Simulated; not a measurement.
Program: an electronic-structure code.

Input file:

```yaml
accuracy: low
crystal:
  lattice:
    - [8.041513, 0.0, 0.0]
    - [0.0, 6.855237, 0.0]
    - [0.0, 0.0, 10.205751]
  atoms:
    - { symbol: Li, position: [0.38730201, 0.55132238, 0.749126] }
    - { symbol: Li, position: [0.40855186, 0.42042424, 0.17490908] }
    - { symbol: Li, position: [0.99107094, 0.00893127, 0.21172622] }
    - { symbol: Li, position: [-0.04767177, 0.95678969, 0.71748184] }
    - { symbol: Li, position: [0.35561826, 0.24668843, 0.68747296] }
    - { symbol: Li, position: [0.59864823, 0.87163986, 0.15809087] }
    - { symbol: Li, position: [0.00186979, 0.67565026, 0.12776744] }
    - { symbol: Li, position: [0.83541002, 0.42908961, 0.67376726] }
    - { symbol: Li, position: [0.25153785, 0.07560302, 0.4396426] }
    - { symbol: Li, position: [0.54489244, 0.91190357, 0.78670432] }
    - { symbol: Li, position: [0.139086, 0.62186024, 0.90745483] }
    - { symbol: Li, position: [0.71478182, 0.41863813, 0.32991717] }
    - { symbol: Sb, position: [0.18899469, 0.66558653, 0.45994039] }
    - { symbol: Sb, position: [0.70368399, 0.39491585, 0.95669999] }
    - { symbol: Sb, position: [0.21989913, 0.16378682, 0.95286612] }
    - { symbol: Sb, position: [0.69171284, 0.92214841, 0.46725654] }
    - { symbol: S, position: [0.26400676, 0.91135949, 0.64251971] }
    - { symbol: S, position: [0.6294071, 0.19780882, 0.12595366] }
    - { symbol: S, position: [0.10468971, 0.3859977, 0.12673684] }
    - { symbol: S, position: [0.7796932, 0.73160357, 0.64030298] }
    - { symbol: S, position: [0.43720351, 0.45813603, 0.45421716] }
    - { symbol: S, position: [0.47945818, 0.63167937, 0.97676177] }
    - { symbol: S, position: [-0.02815569, 0.95682432, 0.96513437] }
    - { symbol: S, position: [0.87444334, 0.18590781, 0.47545595] }
    - { symbol: S, position: [0.24238307, 0.84678263, 0.27583253] }
    - { symbol: S, position: [0.60425557, 0.24110337, 0.7588819] }
    - { symbol: S, position: [0.09056723, 0.38759067, 0.755986] }
    - { symbol: S, position: [0.83247252, 0.76426301, 0.28029019] }
basis:
  ecutwfc: 420.0
kpoints:
  mp_grid: { grid: [1, 1, 1] }
hamiltonian:
  xc: pbe
  dispersion: d3bj
scf:
  occupations: { method: fermi_dirac, width: 0.05 }
  lower_state_search: "off"
  max_iter: 53
md:
  timestep: 1
  n_steps: 25
  ensemble: nve
  temperature: 2400.0
  initial_velocities: maxwell_boltzmann
  seed: 170284
  temperature_schedule: [{ n_steps: 10, end_temperature: 100.0 }]
```

Run as:

```bash
$ dft run input.yaml --threads 1 --pin off --max-ram 3072MiB --backend cpu --events-out ev --progress --plain --runs-dir out
```

Question: What happens when this is run?

Answer: The program refused the input.

```
Error: invalid value for `md.temperature_schedule`: only applies to ensemble: nvt_langevin, nvt_nose_hoover or npt_langevin, whose set-point it moves — drop it or switch ensemble
```

Cost: the PBE-D3(BJ) dynamics run behind this (28 atoms in its input) lasted 0.06 s of wall time on one thread of Arm Neoverse V2, with a peak memory of 0.093 GiB. The host was shared, and the program was a development build.
